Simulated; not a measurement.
# AlGaN2: random displacements

Aim: for AlGaN2, compute energies and forces of randomly disturbed cells.

Program: an electronic-structure code. Level of theory: DFT r2SCAN, scalar-relativistic, plane waves, PAW. These are calculated values, not measurements.

## Step 1: Starting point

Symmetry: P3m1, No. 156, trigonal system. Conventional cell: a = 3.145 Å, b = 3.145 Å, c = 5.097 Å, α = 90.00°, β = 90.00°, γ = 120.00°. Al (site symmetry 3m) has 4 N at 1.89 to 1.90 Å in its first shell of neighbours. Around Ga (site symmetry 3m) lie 4 N at 1.93 to 1.96 Å. N (site symmetry 3m) is surrounded by 3 Al at 1.90 Å and 1 Ga at 1.96 Å. N (site symmetry 3m) is surrounded by 1 Al at 1.89 Å and 3 Ga at 1.93 Å.

Coordinates:

```xyz
4
Lattice="3.1453 0.0000 0.0000 -1.5726 2.7239 0.0000 0.0000 0.0000 5.0969" Properties=species:S:1:pos:R:3 pbc="T T T"
Al    0.0000    0.0000    5.0931
Ga    1.5726    0.9080    2.5340
N     1.5726    0.9080    0.5699
N     0.0000    0.0000    3.2017
```

It goes back to an entry of the Materials Project, which need not be the stable form.

No relaxation comes first: the listed cell is the starting point.

## Step 2: Zero of energy

Reference values: F = -5104.8408 eV; pressure -0.40 GPa; largest force 0.081 eV/Å; gap on the mesh 3.37 eV. It was computed beforehand with the settings of the runs below.

## Step 3: Next: random displacements

All atoms are moved at random with no net shift, in some cells together with a random strain.

## Step 4: Point rms move = 0.263 Å

The input, input.yaml:

```yaml
crystal:
  lattice:
    - [3.1270036818, -0.0316085572, -0.0332922234]
    - [-1.5908756543, 2.7715885641, 0.0110245893]
    - [-0.0539496586, -0.0105188731, 5.1097421244]
  atoms:
    - { symbol: Al, position: [-0.0088358536, 0.0630666124, 1.0270628071] }
    - { symbol: Ga, position: [0.7004655876, 0.2631560211, 0.489882007] }
    - { symbol: "N", position: [0.5727616802, 0.3159346516, 0.1157498849] }
    - { symbol: "N", position: [0.0689419191, 0.0245093816, 0.603705311] }
basis:
  ecutwfc: 500
kpoints:
  mp_grid: { grid: [12, 12, 6] }
hamiltonian:
  xc: r2scan
scf:
  occupations: { method: gaussian, width: 0.05 }
output:
  forces: true
  stress: true
  eigenvalues: true
```

Launch:

```console
$ dft run input.yaml --threads 2 --pin off --max-ram 5120MiB --backend cpu --events-out ev --progress --plain --runs-dir out
```

Standard output:

```text
Warning: RAYON_NUM_THREADS=2 ignored (pool sized by the plan → 2); use --threads N
Engine: dft, x86_64-unknown-linux-gnu
Pseudopotentials: kind: paw
Pseudopotential: Al, paw, valence charge 3, recommended cutoff 500 eV (meta_gga), Al.paw
Pseudopotential: Ga, paw, valence charge 13, recommended cutoff 500 eV (meta_gga), Ga.paw
Pseudopotential: N, paw, valence charge 5, recommended cutoff 500 eV (meta_gga), N.paw
Functional definition: r2SCAN
  parameter k0 = 0.174
  parameter k1 = 0.065
  parameter a1 = 4.9479
  exchange = r2scan_x(k0 = k0, k1 = k1, a1 = a1)
  correlation = r2scan_c
Crystal: 4 atoms, lattice volume = 44.023 Å³
Basis set: ecut = 500 eV, 1103 PW (Γ), exchange–correlation on 96×96×160 points (64 copies of the dense FFT grid, shifted against one another)
Bands: 17, of which v1, the nominal top of the filled ones, is band 13 counted from 1 (12 counted from 0)
Symmetry: 1 space group operations
Space group: P1 (ITA 1), of the structure as read, at distance tolerance 3.5e-5 Å
k-points: 436 of 864 (time reversal used)
Non-local potential: Al, projectors of the file, l = 0: 2, l = 1: 2, l = 2: 1
Non-local potential: Ga, projectors of the file, l = 0: 2, l = 1: 2, l = 2: 3, l = 3: 1
Non-local potential: N, projectors of the file, l = 0: 2, l = 1: 2, l = 2: 1
PAW form: soft (Blöchl's): semilocal exchange-correlation on the pseudo side does not see the compensation charge
PAW frozen core: Al, regenerated for the run's functional (the file was generated under x = pbe(κ = 0.804, μ = 0.2195149727645171), c = pbe(β = 0.06672455060314922))
PAW frozen core: Ga, regenerated for the run's functional (the file was generated under x = pbe(κ = 0.804, μ = 0.2195149727645171), c = pbe(β = 0.06672455060314922))
PAW frozen core: N, regenerated for the run's functional (the file was generated under x = pbe(κ = 0.804, μ = 0.2195149727645171), c = pbe(β = 0.06672455060314922))
PAW one-centre angular grid: Al, 302 points (default); XC on 160 Gauss nodes
PAW one-centre angular grid: Ga, 590 points (default); XC on 160 Gauss nodes
PAW one-centre angular grid: N, 302 points (default); XC on 160 Gauss nodes
Initial density: superposition of atomic densities (neutral atoms: chi_scale 0, normalization atom), corrected by the library's trained network
Initial wavefunctions: pseudopotential atomic-orbital guess
Functional: x = r2scan, c = r2scan; τ floored in thin density (d = 2e-4 eV/Å³)
SCF iter   1: F=—  HF=-5102.766238 eV  |F-HF|=—  |Δ(HF+E_count)|=         —  Δρ=1.01e-2  dr2=2.96e-2  dr2_τ=2.82e-1  ethr=1.77e-3  ⟨swp⟩=5.6  Hψ=38625  notcnv=0
preconditioner: auto → none  [insulator: Δε(μ)=2.500 eV  Ē_g=16.369 eV  σ=0.050 eV  W_gap=1.00  n_scr=10 (ndim 8)  ℏωp=28.5 eV  f_vac=0.000  D(μ)=0.00/eV (n_scr^D=0)  ε∞_Penn≈4.0]
SCF iter   2: F=—  HF=-5102.858816 eV  |F-HF|=—  |Δ(HF+E_count)|=   9.26e-2  Δρ=4.63e-3  dr2=5.33e-3  dr2_τ=3.29e-4  ethr=1.14e-4  ⟨swp⟩=2.1  Hψ=18360  notcnv=0
SCF iter   3: F=—  HF=-5102.858593 eV  |F-HF|=—  |Δ(HF+E_count)|=   2.23e-4  Δρ=2.76e-3  dr2=1.47e-3  dr2_τ=1.25e-4  ethr=2.05e-5  ⟨swp⟩=2.0  Hψ=14026  notcnv=0
SCF iter   4: F=—  HF=-5102.858551 eV  |F-HF|=—  |Δ(HF+E_count)|=   4.28e-5  Δρ=8.44e-4  dr2=3.29e-4  dr2_τ=6.81e-5  ethr=5.67e-6  ⟨swp⟩=2.2  Hψ=11259  notcnv=0
SCF iter   5: F=—  HF=-5102.858491 eV  |F-HF|=—  |Δ(HF+E_count)|=   5.94e-5  Δρ=2.42e-4  dr2=2.72e-5  dr2_τ=4.64e-6  ethr=1.27e-6  ⟨swp⟩=2.0  Hψ=11466  notcnv=0
SCF iter   6: F=—  HF=-5102.858486 eV  |F-HF|=—  |Δ(HF+E_count)|=   5.76e-6  Δρ=6.39e-5  dr2=9.33e-7  dr2_τ=7.29e-8  ethr=1.05e-7  ⟨swp⟩=2.7  Hψ=12076  notcnv=0
SCF iter   7: F=—  HF=-5102.858486 eV  |F-HF|=—  |Δ(HF+E_count)|=   2.49e-7  Δρ=2.37e-5  dr2=1.87e-7  dr2_τ=6.26e-9  ethr=3.59e-9  ⟨swp⟩=2.1  Hψ=11566  notcnv=0
SCF iter   8: F=-5102.858486 eV  HF=-5102.858486 eV  |F-HF|=6.78e-10  |Δ(HF+E_count)|=   1.90e-8  Δρ=2.99e-6  dr2=2.18e-9  dr2_τ=1.49e-10  ethr=3.85e-10  ⟨swp⟩=4.0  Hψ=25455  notcnv=0
SCF 1 converged in 8 iterations: F = -5102.858486 eV  dr2 = 2.18e-9
SCF converged after 8 iterations
Free energy (F): -5102.858486 eV
Harris-Foulkes:  -5102.858486 eV  (|F-HF|=6.78e-10)
Internal energy: -5102.858486 eV  (E = F + TS)
E sigma→0 (E₀):  -5102.858486 eV
Fermi energy:    10.179838 eV
--- Per-component energies (eV) ---
  E_band       = -13.924266
  E_kinetic    = 409.573873
  E_local      = -2635.826486  (includes V_loc(G=0)·N_el)
  E_nonlocal   = 531.180048
  E_hartree    = 1202.059515
  E_xc         = -221.216321
  E_vxc        = -263.706510  (∫ρ·V_xc dr)
  E_paw        = -2738.713643  (= ΣΔE_a)
  E_vpaw       = -473.636998  (= ΣTr[D̂ρ^β])
  E_aug_tail   = -0.000004  (compensation charges beyond the density's cutoff)
  E_vtau       = 14.372573  (kinetic-family band-sum trace: ∫τ·v_τ [+ j·A + Jᵃ·Aᵃ] dr)
  E_ewald      = -1649.143160
  E_core_change = -0.772307  (= ΣΔE_core)
  E_smearing   = -0.000000  (= −TS)
  E_closure    = 0.000000  (closes the sum)
  Σ components = -5102.858486   (vs F -5102.858486, Δ=0.00e0)
--- Forces (eV/Å), atoms counted from 1 ---
  atom   1  Al    -4.68261330    -3.91129285    -3.57955401
  atom   2  Ga    -1.96528629     2.82490634     0.10435271
  atom   3  N      6.46753896     3.57799369     0.95320422
  atom   4  N      0.18036913    -2.49159841     2.52200475
  max |Σ_I F_I| component: 8.78e-6 eV/Å
--- Stress (GPa, compression-positive) ---
       37.275661      14.274613      11.837809
       14.274530      -3.784982       0.716352
       11.837791       0.716276       3.401003
  P = ⅓ Tr σ = 12.2972 GPa (122.972 kbar)
--- Band table (eV; the first three rows and the last of 436) ---
  k-point 0: bands = ["-8.4697", "-7.1592", "-5.3668", "-5.2191", "-5.0445", "-5.0066", "-4.2146", "1.7220", "5.9816", "7.0497", "7.6942", "8.6514", "8.9427", "11.4170", "14.1287", "17.8600", "18.8029"]
  k-point 1: bands = ["-8.3861", "-7.2332", "-5.3664", "-5.2202", "-5.0450", "-5.0062", "-4.3451", "2.1211", "5.9936", "7.0546", "7.6540", "7.9349", "8.9339", "12.0235", "14.1240", "17.7950", "18.8360"]
  k-point 2: bands = ["-8.1591", "-7.4454", "-5.3653", "-5.2233", "-5.0463", "-5.0047", "-4.5771", "3.1190", "5.9829", "6.5313", "7.0752", "7.6791", "8.9171", "12.9903", "14.0622", "17.6071", "18.6803"]
  k-point 435: bands = ["-7.0188", "-6.7009", "-5.2452", "-5.1589", "-4.9498", "-4.7574", "-3.5773", "1.2668", "2.1682", "5.9037", "6.2261", "6.6251", "7.2700", "13.7005", "14.0654", "15.9201", "16.5437"]
```

Wall time 35 s (2 threads of Intel Xeon Platinum 8259CL at 2.50GHz (Skylake/Cascade Lake), shared host); peak memory 0.81 GiB.

## Step 5: rms move = 0.079 Å

The input, input.yaml:

```yaml
crystal:
  lattice:
    - [3.1925159719, 0.0391887899, 0.1202160953]
    - [-1.5623194983, 2.9670245091, -0.0845342324]
    - [0.1948087762, -0.045705757, 5.0790564416]
  atoms:
    - { symbol: Al, position: [-0.0117805194, -0.0001832314, 1.0013768026] }
    - { symbol: Ga, position: [0.6562504512, 0.3059722932, 0.4828905215] }
    - { symbol: "N", position: [0.6635867022, 0.3450770638, 0.1266688269] }
    - { symbol: "N", position: [0.0252766993, 0.0158005411, 0.625463859] }
basis:
  ecutwfc: 500
kpoints:
  mp_grid: { grid: [12, 12, 6] }
hamiltonian:
  xc: r2scan
scf:
  occupations: { method: gaussian, width: 0.05 }
output:
  forces: true
  stress: true
  eigenvalues: true
```

Launch:

```console
$ dft run input.yaml --threads 2 --pin off --max-ram 5120MiB --backend cpu --events-out ev --progress --plain --runs-dir out
```

Standard output:

```text
Warning: RAYON_NUM_THREADS=2 ignored (pool sized by the plan → 2); use --threads N
[... 11 set-up lines as earlier in the session ...]
Crystal: 4 atoms, lattice volume = 48.347 Å³
Basis set: ecut = 500 eV, 1233 PW (Γ), exchange–correlation on 96×100×160 points (64 copies of the dense FFT grid, shifted against one another)
Bands: 17, of which v1, the nominal top of the filled ones, is band 13 counted from 1 (12 counted from 0)
[... 1 set-up line as earlier in the session ...]
Space group: P1 (ITA 1), of the structure as read, at distance tolerance 3.6e-5 Å
k-points: 436 of 864 (time reversal used)
[... 13 set-up lines as earlier in the session ...]
SCF iter   1: F=—  HF=-5103.864408 eV  |F-HF|=—  |Δ(HF+E_count)|=         —  Δρ=9.82e-3  dr2=2.98e-2  dr2_τ=1.97e-1  ethr=1.77e-3  ⟨swp⟩=5.3  Hψ=37572  notcnv=0
preconditioner: auto → none  [insulator: Δε(μ)=2.201 eV  Ē_g=15.862 eV  σ=0.050 eV  W_gap=1.00  n_scr=10 (ndim 8)  ℏωp=27.2 eV  f_vac=0.000  D(μ)=0.00/eV (n_scr^D=0)  ε∞_Penn≈3.9]
SCF iter   2: F=—  HF=-5103.943584 eV  |F-HF|=—  |Δ(HF+E_count)|=   7.92e-2  Δρ=4.46e-3  dr2=5.40e-3  dr2_τ=2.81e-4  ethr=1.14e-4  ⟨swp⟩=2.1  Hψ=18345  notcnv=0
SCF iter   3: F=—  HF=-5103.943264 eV  |F-HF|=—  |Δ(HF+E_count)|=   3.20e-4  Δρ=2.62e-3  dr2=1.37e-3  dr2_τ=8.64e-5  ethr=2.08e-5  ⟨swp⟩=2.0  Hψ=13938  notcnv=0
SCF iter   4: F=—  HF=-5103.943294 eV  |F-HF|=—  |Δ(HF+E_count)|=   3.03e-5  Δρ=8.24e-4  dr2=3.73e-4  dr2_τ=7.12e-5  ethr=5.28e-6  ⟨swp⟩=2.8  Hψ=12826  notcnv=0
SCF iter   5: F=—  HF=-5103.943215 eV  |F-HF|=—  |Δ(HF+E_count)|=   7.85e-5  Δρ=2.37e-4  dr2=2.95e-5  dr2_τ=3.79e-6  ethr=1.43e-6  ⟨swp⟩=2.0  Hψ=12243  notcnv=0
SCF iter   6: F=—  HF=-5103.943209 eV  |F-HF|=—  |Δ(HF+E_count)|=   6.74e-6  Δρ=6.56e-5  dr2=1.25e-6  dr2_τ=1.28e-7  ethr=1.14e-7  ⟨swp⟩=2.1  Hψ=10051  notcnv=0
SCF iter   7: F=—  HF=-5103.943209 eV  |F-HF|=—  |Δ(HF+E_count)|=   1.24e-7  Δρ=2.96e-5  dr2=3.63e-7  dr2_τ=2.35e-8  ethr=4.83e-9  ⟨swp⟩=2.0  Hψ=10882  notcnv=0
SCF iter   8: F=-5103.943209 eV  HF=-5103.943209 eV  |F-HF|=1.11e-8  |Δ(HF+E_count)|=   1.45e-8  Δρ=5.55e-6  dr2=1.67e-8  dr2_τ=1.80e-9  ethr=3.85e-10  ⟨swp⟩=2.9  Hψ=27636  notcnv=0
SCF 1 converged in 8 iterations: F = -5103.943209 eV  dr2 = 1.67e-8
SCF converged after 8 iterations
Free energy (F): -5103.943209 eV
Harris-Foulkes:  -5103.943209 eV  (|F-HF|=1.11e-8)
Internal energy: -5103.943209 eV  (E = F + TS)
E sigma→0 (E₀):  -5103.943209 eV
Fermi energy:    8.531763 eV
--- Per-component energies (eV) ---
  E_band       = -39.935744
  E_kinetic    = 400.254539
  E_local      = -2659.238776  (includes V_loc(G=0)·N_el)
  E_nonlocal   = 529.402271
  E_hartree    = 1204.658693
  E_xc         = -218.169034
  E_vxc        = -259.571064  (∫ρ·V_xc dr)
  E_paw        = -2738.521138  (= ΣΔE_a)
  E_vpaw       = -474.327449  (= ΣTr[D̂ρ^β])
  E_aug_tail   = -0.000006  (compensation charges beyond the density's cutoff)
  E_vtau       = 14.226838  (kinetic-family band-sum trace: ∫τ·v_τ [+ j·A + Jᵃ·Aᵃ] dr)
  E_ewald      = -1621.557451
  E_core_change = -0.772307  (= ΣΔE_core)
  E_smearing   = -0.000000  (= −TS)
  E_closure    = 0.000000  (closes the sum)
  Σ components = -5103.943209   (vs F -5103.943209, Δ=0.00e0)
--- Forces (eV/Å), atoms counted from 1 ---
  atom   1  Al     0.46188312     0.10772586    -0.28345588
  atom   2  Ga     0.74595755     0.76356161     2.69666324
  atom   3  N     -0.28345777     0.05652284    -2.59655010
  atom   4  N     -0.92438649    -0.92780967     0.18331619
  max |Σ_I F_I| component: 2.65e-5 eV/Å
--- Stress (GPa, compression-positive) ---
      -10.863974      -0.540238      -8.460417
       -0.540250     -29.522727       0.554123
       -8.460421       0.554183       4.087083
  P = ⅓ Tr σ = -12.0999 GPa (-120.999 kbar)
--- Band table (eV; the first three rows and the last of 436) ---
  k-point 0: bands = ["-8.9337", "-7.7352", "-6.4048", "-6.3883", "-6.2641", "-6.2258", "-5.2866", "0.8524", "5.4953", "5.8133", "6.8349", "7.0453", "7.4262", "9.6373", "11.8062", "16.5388", "16.9837"]
  k-point 1: bands = ["-8.8547", "-7.7712", "-6.4031", "-6.3869", "-6.2638", "-6.2262", "-5.4593", "1.2321", "5.5244", "5.8551", "6.2834", "6.9889", "7.3188", "10.1862", "11.8734", "16.4728", "16.8398"]
  k-point 2: bands = ["-8.6556", "-7.8817", "-6.3997", "-6.3800", "-6.2620", "-6.2268", "-5.7872", "2.1727", "5.0773", "5.5968", "5.9908", "6.8650", "7.2174", "11.0959", "11.9868", "16.1423", "16.8652"]
  k-point 435: bands = ["-7.8082", "-7.6499", "-6.3892", "-6.3571", "-6.1799", "-5.5897", "-4.9021", "1.0021", "1.7629", "4.7549", "5.0079", "5.4518", "6.1373", "11.6085", "12.2683", "14.3616", "16.8338"]
```

Run time: 40 s. Hardware: 2 threads of Intel Xeon Platinum 8259CL at 2.50GHz (Skylake/Cascade Lake), shared host; peak memory 0.88 GiB.

## Step 6: At rms move = 0.206 Å

The input, input.yaml:

```yaml
crystal:
  lattice:
    - [3.1452826441, 0.0, 0.0]
    - [-1.572641322, 2.7238946719, 0.0]
    - [0.0, 0.0, 5.09689373]
  atoms:
    - { symbol: Al, position: [-0.063644162, -0.0719491146, 1.0256383078] }
    - { symbol: Ga, position: [0.6853874165, 0.3868250131, 0.4563012014] }
    - { symbol: "N", position: [0.6744745715, 0.3633777501, 0.1342798133] }
    - { symbol: "N", position: [0.0371155074, -0.011586982, 0.6201806875] }
basis:
  ecutwfc: 500
kpoints:
  mp_grid: { grid: [12, 12, 6] }
hamiltonian:
  xc: r2scan
scf:
  occupations: { method: gaussian, width: 0.05 }
output:
  forces: true
  stress: true
  eigenvalues: true
```

Launch:

```console
$ dft run input.yaml --threads 2 --pin off --max-ram 5120MiB --backend cpu --events-out ev --progress --plain --runs-dir out
```

Standard output:

```text
Warning: RAYON_NUM_THREADS=2 ignored (pool sized by the plan → 2); use --threads N
[... 11 set-up lines as earlier in the session ...]
Crystal: 4 atoms, lattice volume = 43.667 Å³
Basis set: ecut = 500 eV, 1099 PW (Γ), exchange–correlation on 96×96×160 points (64 copies of the dense FFT grid, shifted against one another)
Bands: 17, of which v1, the nominal top of the filled ones, is band 13 counted from 1 (12 counted from 0)
[... 2 set-up lines as earlier in the session ...]
k-points: 436 of 864 (time reversal used)
[... 13 set-up lines as earlier in the session ...]
SCF iter   1: F=—  HF=-5102.164998 eV  |F-HF|=—  |Δ(HF+E_count)|=         —  Δρ=1.09e-2  dr2=4.27e-2  dr2_τ=3.13e-1  ethr=1.77e-3  ⟨swp⟩=5.6  Hψ=39290  notcnv=0
preconditioner: auto → none  [insulator: Δε(μ)=1.985 eV  Ē_g=16.510 eV  σ=0.050 eV  W_gap=1.00  n_scr=10 (ndim 8)  ℏωp=28.7 eV  f_vac=0.000  D(μ)=0.00/eV (n_scr^D=0)  ε∞_Penn≈4.0]
SCF iter   2: F=—  HF=-5102.256103 eV  |F-HF|=—  |Δ(HF+E_count)|=   9.11e-2  Δρ=5.57e-3  dr2=8.76e-3  dr2_τ=1.03e-3  ethr=1.64e-4  ⟨swp⟩=2.7  Hψ=18733  notcnv=0
SCF iter   3: F=—  HF=-5102.254995 eV  |F-HF|=—  |Δ(HF+E_count)|=   1.11e-3  Δρ=3.04e-3  dr2=2.16e-3  dr2_τ=2.44e-4  ethr=3.37e-5  ⟨swp⟩=2.0  Hψ=14007  notcnv=0
SCF iter   4: F=—  HF=-5102.255035 eV  |F-HF|=—  |Δ(HF+E_count)|=   3.96e-5  Δρ=1.68e-3  dr2=7.55e-4  dr2_τ=8.75e-5  ethr=8.30e-6  ⟨swp⟩=2.7  Hψ=12044  notcnv=0
SCF iter   5: F=—  HF=-5102.254847 eV  |F-HF|=—  |Δ(HF+E_count)|=   1.88e-4  Δρ=2.37e-4  dr2=1.66e-5  dr2_τ=3.14e-6  ethr=2.90e-6  ⟨swp⟩=2.0  Hψ=12179  notcnv=0
SCF iter   6: F=—  HF=-5102.254849 eV  |F-HF|=—  |Δ(HF+E_count)|=   1.35e-6  Δρ=7.43e-5  dr2=9.46e-7  dr2_τ=7.69e-8  ethr=6.40e-8  ⟨swp⟩=2.0  Hψ=10194  notcnv=0
SCF iter   7: F=—  HF=-5102.254849 eV  |F-HF|=—  |Δ(HF+E_count)|=   5.04e-7  Δρ=3.59e-5  dr2=2.73e-7  dr2_τ=1.37e-8  ethr=3.64e-9  ⟨swp⟩=2.0  Hψ=10726  notcnv=0
SCF iter   8: F=-5102.254849 eV  HF=-5102.254849 eV  |F-HF|=1.52e-8  |Δ(HF+E_count)|=   1.05e-7  Δρ=7.92e-6  dr2=2.50e-8  dr2_τ=3.93e-9  ethr=3.85e-10  ⟨swp⟩=4.9  Hψ=31869  notcnv=0
SCF 1 converged in 8 iterations: F = -5102.254849 eV  dr2 = 2.50e-8
SCF converged after 8 iterations
Free energy (F): -5102.254849 eV
Harris-Foulkes:  -5102.254849 eV  (|F-HF|=1.52e-8)
Internal energy: -5102.254849 eV  (E = F + TS)
E sigma→0 (E₀):  -5102.254849 eV
Fermi energy:    10.636060 eV
--- Per-component energies (eV) ---
  E_band       = -11.542732
  E_kinetic    = 411.447747
  E_local      = -2673.417387  (includes V_loc(G=0)·N_el)
  E_nonlocal   = 531.106347
  E_hartree    = 1220.849560
  E_xc         = -222.023344
  E_vxc        = -264.893154  (∫ρ·V_xc dr)
  E_paw        = -2737.871997  (= ΣΔE_a)
  E_vpaw       = -471.954935  (= ΣTr[D̂ρ^β])
  E_aug_tail   = -0.000005  (compensation charges beyond the density's cutoff)
  E_vtau       = 14.467513  (kinetic-family band-sum trace: ∫τ·v_τ [+ j·A + Jᵃ·Aᵃ] dr)
  E_ewald      = -1631.573463
  E_core_change = -0.772307  (= ΣΔE_core)
  E_smearing   = -0.000000  (= −TS)
  E_closure    = 0.000000  (closes the sum)
  Σ components = -5102.254849   (vs F -5102.254849, Δ=0.00e0)
--- Forces (eV/Å), atoms counted from 1 ---
  atom   1  Al     0.42274540     6.90144767    -5.20037695
  atom   2  Ga     0.49785580    -1.73086732    10.36372209
  atom   3  N      0.02128727    -6.59433709    -6.22398959
  atom   4  N     -0.94186344     1.42375604     1.06073206
  max |Σ_I F_I| component: 8.76e-5 eV/Å
--- Stress (GPa, compression-positive) ---
       -7.309913       0.585682       0.674655
        0.585912      28.336240      -5.764752
        0.674370      -5.764536      38.063751
  P = ⅓ Tr σ = 19.6967 GPa (196.967 kbar)
--- Band table (eV; the first three rows and the last of 436) ---
  k-point 0: bands = ["-9.4073", "-6.4997", "-4.9594", "-4.8956", "-4.8177", "-4.7815", "-3.9549", "1.2268", "5.3646", "6.4050", "8.2847", "9.0007", "9.6969", "11.5752", "14.3835", "18.4194", "18.9250"]
  k-point 1: bands = ["-9.3718", "-6.5193", "-4.9593", "-4.8953", "-4.8180", "-4.7817", "-4.1205", "1.6370", "5.3774", "6.4188", "7.6440", "8.9678", "9.6909", "12.1097", "14.4209", "18.1554", "18.9214"]
  k-point 2: bands = ["-9.2965", "-6.5653", "-4.9587", "-4.8941", "-4.8185", "-4.7822", "-4.4123", "2.5992", "5.3915", "6.3629", "6.5159", "8.8936", "9.6826", "13.0352", "14.4434", "17.7147", "18.8016"]
  k-point 435: bands = ["-8.3512", "-6.2288", "-4.9932", "-4.9320", "-4.6725", "-4.2596", "-3.3372", "1.5786", "2.9115", "5.0189", "5.8571", "7.0498", "7.7708", "13.4169", "14.0769", "16.4972", "17.5838"]
```

Run time: 33 s. Hardware: 2 threads of Intel Xeon Platinum 8259CL at 2.50GHz (Skylake/Cascade Lake), shared host; peak memory 0.82 GiB.

[end of part 1 of 2]
